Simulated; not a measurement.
# K2LiBiI6 (Fm-3m): single point from an input typed as a dict

The task is a single point from an input typed as a dict, for K2LiBiI6 (Fm-3m).

All numbers are computed with the Python package of the program. Level of theory: DFT PBEsol, plane waves, PAW.

**1. The system**

It takes space group Fm-3m (No. 225, cubic). The conventional cell has a = 12.069 Å, b = 12.069 Å, c = 12.069 Å, α = 90.00°, β = 90.00°, γ = 90.00°. K (site symmetry -43m) has 12 I at 4.27 Å as nearest neighbours. Around Li (site symmetry m-3m) lie 6 I at 2.96 Å. Bi (site symmetry m-3m) has 6 I at 3.07 Å as nearest neighbours. Around I (site symmetry 4mm) lie 1 Li at 2.96 Å and 1 Bi at 3.07 Å and 4 K at 4.27 Å.

The script holds or builds the structure itself.

**2. Script**

The input, k2libii6_deck.py:

```python
"""K2LiBiI6 from an input typed as a mapping."""

from collections import Counter
import json
import logging
import sys
import warnings

import dft as az

logging.basicConfig(stream=sys.stdout, format="%(levelname)s %(message)s")
logger = logging.getLogger("run")
logger.setLevel(logging.INFO)


def main() -> None:
    warnings.simplefilter("ignore", az.DeckWarning)

    config = {
        "crystal": {
            "lattice": [
                [0.0, 6.034424, 6.034424],
                [6.034424, 0.0, 6.034424],
                [6.034424, 6.034424, 0.0],
            ],
            "atoms": [
                {"symbol": "K", "position": [0.75, 0.75, 0.75]},
                {"symbol": "K", "position": [0.25, 0.25, 0.25]},
                {"symbol": "Li", "position": [0.5, 0.5, 0.5]},
                {"symbol": "Bi", "position": [0.0, 0.0, 0.0]},
                {"symbol": "I", "position": [0.745347, 0.254653, 0.254653]},
                {"symbol": "I", "position": [0.254653, 0.254653, 0.745347]},
                {"symbol": "I", "position": [0.254653, 0.745347, 0.745347]},
                {"symbol": "I", "position": [0.254653, 0.745347, 0.254653]},
                {"symbol": "I", "position": [0.745347, 0.254653, 0.745347]},
                {"symbol": "I", "position": [0.745347, 0.745347, 0.254653]},
            ],
        },
        "kpoints": {"mp_grid": {"grid": [3, 3, 3]}},
        "hamiltonian": {"xc": "pbesol"},
        "scf": {"occupations": {"method": "fixed"}},
        "basis": {"ecutwfc": "470 eV"},
        "output": {"stress": True, "eigenvalues": True},
    }

    out = az.Session.from_dict(config).plan().execute()
    data = out.report

    n_atoms = len(data["lattice"]["sites"])
    print("F =", round(data["free_energy_ev"], 4), "eV for", n_atoms, "atoms")
    print("E(sigma -> 0) =", round(data["energy_sigma0_ev"], 4), "eV, TS =", round(data["entropy_ts_ev"], 5), "eV")
    print("closed by", data["closed_by"], "after", data["n_iterations"], "iterations")

    gap = None if "band_edges_ev" not in data else data["band_edges_ev"][1] - data["band_edges_ev"][0]
    print("gap on the k mesh:", "withheld (metal, or smearing too wide to tell)" if gap is None else f"{gap:.3f} eV")
    print("lowest empty less highest filled band, by band count:", round(data["gap_by_band_count_ev"], 3), "eV")

    keep = ["free_energy_ev", "energy_sigma0_ev", "fermi_energy_ev", "n_iterations", "converged", "magnetization_mub", "n_kpoints"]
    with open("k2libii6.json", "w") as handle:
        json.dump({key: data[key] for key in keep}, handle, indent=1)

    told = Counter((n["data"]["severity"], n["data"]["kind"]) for n in out.notices if n["event"] == "notice")
    for (severity, kind), count in sorted(told.items()):
        logger.info(f"{severity:8s} {kind} x{count}")


if __name__ == "__main__":
    main()
```

**3. Running it**

Started as:

```console
> python k2libii6_deck.py
```

Log:

```text
F = -60080.1323 eV for 10 atoms
E(sigma -> 0) = -60080.1323 eV, TS = 0.0 eV
closed by deck_thresholds after 7 iterations
gap on the k mesh: 1.968 eV
lowest empty less highest filled band, by band count: 1.968 eV
INFO audit    band_cg_iterations x1
INFO audit    loop_bands_changed x1
INFO audit    preconditioner_resolved x1
```

Wall time 13 s (1 thread of Intel Xeon Platinum 8259CL at 2.50GHz (Skylake/Cascade Lake), shared host); peak memory 0.81 GiB.

It wrote k2libii6.json:

```json
{
 "free_energy_ev": -60080.13231968034,
 "energy_sigma0_ev": -60080.13231968034,
 "fermi_energy_ev": 3.1497618446979305,
 "n_iterations": 7,
 "converged": true,
 "magnetization_mub": 0.0,
 "n_kpoints": 4
}
```

Lines on the test bed's own set-up are left out of the output.

**4. What the engine kept of the run**

The report of the run holds:

```tsv
item	value
SCF cycles in all	7
k-points solved	4
plane waves	10081
bands	83
valence electrons	138
free energy (eV)	-60080.13232
Fermi level (eV)	3.150
lowest empty less highest filled level on the mesh, by band count (eV)	1.968
pressure (GPa; positive when compressed)	-0.95
```

**5. Again, from the shell**

Run from a file, the same calculation prints its log.

The input, input.yaml:

```yaml
crystal:
  lattice:
    - [0.0, 6.034424, 6.034424]
    - [6.034424, 0.0, 6.034424]
    - [6.034424, 6.034424, 0.0]
  atoms:
    - { symbol: K, position: [0.75, 0.75, 0.75] }
    - { symbol: K, position: [0.25, 0.25, 0.25] }
    - { symbol: Li, position: [0.5, 0.5, 0.5] }
    - { symbol: Bi, position: [0.0, 0.0, 0.0] }
    - { symbol: I, position: [0.745347, 0.254653, 0.254653] }
    - { symbol: I, position: [0.254653, 0.254653, 0.745347] }
    - { symbol: I, position: [0.254653, 0.745347, 0.745347] }
    - { symbol: I, position: [0.254653, 0.745347, 0.254653] }
    - { symbol: I, position: [0.745347, 0.254653, 0.745347] }
    - { symbol: I, position: [0.745347, 0.745347, 0.254653] }
kpoints:
  mp_grid: { grid: [3, 3, 3] }
hamiltonian:
  xc: pbesol
scf:
  occupations: { method: fixed }
basis:
  ecutwfc: "470 eV"
output:
  stress: true
  eigenvalues: true
```

Started as:

```console
> dft run input.yaml --threads 1 --pin off --max-ram 3072MiB --backend cpu --events-out ev --progress --plain --runs-dir out
```

Log (excerpt; [...] marks lines left out):

```text
Warning: RAYON_NUM_THREADS=1 ignored (pool sized by the plan → 1); use --threads N
[...]
Pseudopotentials: kind: paw
Pseudopotential: K, paw, valence charge 9, recommended cutoff 420 eV (normal), K.paw
Pseudopotential: Li, paw, valence charge 3, recommended cutoff 420 eV (normal), Li.paw
Pseudopotential: Bi, paw, valence charge 15, recommended cutoff 420 eV (normal), Bi.paw
Pseudopotential: I, paw, valence charge 17, recommended cutoff 420 eV (normal), I.paw
Functional definition: PBEsol
[...]
Crystal: 10 atoms, lattice volume = 439.478 Å³
Basis set: ecut = 470 eV, 10081 PW (Γ)
Bands: 83, of which v1, the nominal top of the filled ones, is band 69 counted from 1 (68 counted from 0)
Symmetry: 48 space group operations
Space group: Fm-3m (ITA 225), of the structure as read, at distance tolerance 7.6e-5 Å
k-points: 4 of 27
[...]
SCF iter   1: F=—  HF=-60080.137653 eV  |F-HF|=—  |Δ(HF+E_count)|=         —  Δρ=1.75e-3  dr2=1.59e-2  ethr=1.77e-3  ⟨swp⟩=6.0  Hψ=1126  notcnv=0  defer=44
[...]
SCF iter   7: F=-60080.132320 eV  HF=-60080.132320 eV  |F-HF|=7.32e-9  |Δ(HF+E_count)|=   3.85e-7  Δρ=3.20e-6  dr2=9.39e-8  ethr=7.25e-11  ⟨swp⟩=18.0  Hψ=2093  notcnv=0
[...]
SCF converged after 7 iterations
Free energy (F): -60080.132320 eV
[...]
E sigma→0 (E₀):  -60080.132320 eV
Fermi energy:    3.149762 eV
[...]
--- Stress (GPa, compression-positive) ---
       -0.946389      -0.000000      -0.000000
       -0.000000      -0.946389       0.000000
       -0.000000       0.000000      -0.946389
  P = ⅓ Tr σ = -0.9464 GPa (-9.464 kbar)
--- Band table (eV) ---
[...]
```

Run time: 13 s. Hardware: 1 thread of Intel Xeon Platinum 8259CL at 2.50GHz (Skylake/Cascade Lake), shared host; peak memory 0.77 GiB.

Script and command line differ by 0.000 meV in the energy.

**6. Results**

| quantity | value |
| --- | --- |
| free energy | -60080.1323 eV (-6008.0132 eV/atom) |
| gap on the mesh | 1.97 eV |
| pressure | -0.95 GPa |

On the mesh the gap is 1.97 eV; the true edges may lie between its points. Spin-orbit coupling is missing; it shifts edges that sit on the heavy atoms' p or d states. The pressure of -0.9 GPa means that the cell would shrink if relaxed at this level. Reading the output:
- Along an axis with an odd division the mesh misses the point at one half; a gap read on a finite mesh is an upper bound on this functional's gap.
- Spin-orbit coupling, left out here, can change this gap by several tenths of an eV, and inverted bands can meet off the mesh.
- The structure comes from a database of computed cells and needn't be a stable or known phase.
- Levels are Kohn-Sham eigenvalues on this mesh, without spin-orbit coupling.
